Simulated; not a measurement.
**TePd (P6_3/mmc): scan of one input key**

A script is to give a scan of one input key; the system is TePd (P6_3/mmc).

Computed with the Python package of the program. Level of theory: DFT PBEsol, plane waves, PAW.

## Step 1: Starting point

Symmetry: P6_3/mmc, No. 194, hexagonal system. The conventional cell has a = 4.152 Å, b = 4.152 Å, c = 5.672 Å, α = 90.00°, β = 90.00°, γ = 120.00°. Te (site symmetry -6m2) has 6 Pd at 2.79 Å as nearest neighbours. Pd (site symmetry -3m) has 6 Te at 2.79 Å and 2 Pd at 2.84 Å as nearest neighbours.

No structure file is read: the coordinates are typed or built in the script.

## Step 2: The script

Contents of edit_tepd.py:

```python
# -*- coding: utf-8 -*-
import dft as az
import numpy as np
from tabulate import tabulate


def main():
    vectors = np.array([
        [4.1521, 0.0, 0.0],
        [-2.07605, 3.59582408, 0.0],
        [0.0, 0.0, 5.6719],
    ])
    structure = (
        az.Lattice.of(vectors)
        .atom('Te', (1 / 3, 2 / 3, 0.25))
        .atom('Te', (2 / 3, 1 / 3, 0.75))
        .atom('Pd', (0.0, 0.0, 0.0))
        .atom('Pd', (0.0, 0.0, 0.5))
    )

    setup = (
        structure.calculation()
        .kpoints(7, 7, 4, center='gamma')
        .functional('pbesol')
        .occupations('Marzari-Vanderbilt', width=0.05)
        .band_table()
    )
    typed = setup.input()
    rows = []
    for value in [2, 5, 10]:
        edited = typed.set(az.key.scf.mixing.ndim, value)
        summary = az.Session.from_dict(edited).plan().execute().report
        rows.append((value, summary['free_energy_ev'], summary['n_iterations'], len(summary['eigenvalues_ev'][0]) if 'eigenvalues_ev' in summary else 0))
    print(tabulate(rows, headers=['history', 'F eV', 'iterations', 'bands listed'], floatfmt='.4f', tablefmt='plain'))


if __name__ == '__main__':
    main()
```

## Step 3: The calls as engine input

The engine receives this input (first run):

```yaml
crystal:
  lattice:
    - [4.1521, 0.0, 0.0]
    - [-2.07605, 3.59582408, 0.0]
    - [0.0, 0.0, 5.6719]
  atoms:
    - { symbol: Te, position: [0.3333333333333333, 0.6666666666666666, 0.25] }
    - { symbol: Te, position: [0.6666666666666666, 0.3333333333333333, 0.75] }
    - { symbol: Pd, position: [0.0, 0.0, 0.0] }
    - { symbol: Pd, position: [0.0, 0.0, 0.5] }
kpoints:
  mp_grid:
    grid: [7, 7, 4]
    shift: [0.0, 0.0, 0.0]
hamiltonian:
  xc: pbesol
scf:
  occupations:
    method: cold
    width: 0.05
  mixing:
    ndim: 2
output:
  eigenvalues: true
```

## Step 4: The run

Command:

```console
python edit_tepd.py
```

Standard output:

```text
DeckWarning: basis.ecutwfc = 420 eV, auto-derived from the records' recommended cutoffs: set by Te (normal level)
  history         F eV    iterations    bands listed
        2  -27617.8302             7              40
        5  -27617.8302             6              40
       10  -27617.8302             6              40
```

(Warnings from the package without file and line, repeats left out.)

Wall time 13 s (1 thread of Arm Neoverse V1, shared host); peak memory 0.44 GiB.

## Step 5: Inputs of later runs

The engine's inputs for the other runs:

Run 2, against run 1:

```diff
@@ -22 +22 @@
-    ndim: 2
+    ndim: 5
```

Run 3, against run 1:

```diff
@@ -22 +22 @@
-    ndim: 2
+    ndim: 10
```

Lines on the test bed's own set-up are left out of the output.

A comment line of the script is reworded here; the code is as run.

## Step 6: The engine's runs

One row for each of the 3 runs:

```
run  scf.mixing.ndim  energy from run 3 (meV/atom)  SCF cycles  CPU time (s)
  1                2                          0.00           7             4
  2                5                          0.00           6           3.7
  3               10                          0.00           6           3.8
```

Energies are free energies F = E - TS of the smeared occupations. 

## Step 7: Results

| quantity | value |
| --- | --- |
| runs compared | 3 |
| last run but one, from the last | +0.00 meV/atom |
| within 5 meV/atom of the last run from | 2 |

**Reading.** This key steers the way to self-consistency, not the converged energy. Reading the output:
- Spin is left out of this run.
- For a metal this k-point mesh is coarse: on a finer one energies can move by several to tens of meV an atom and pressures by half a GPa or more, differences at one mesh by less.
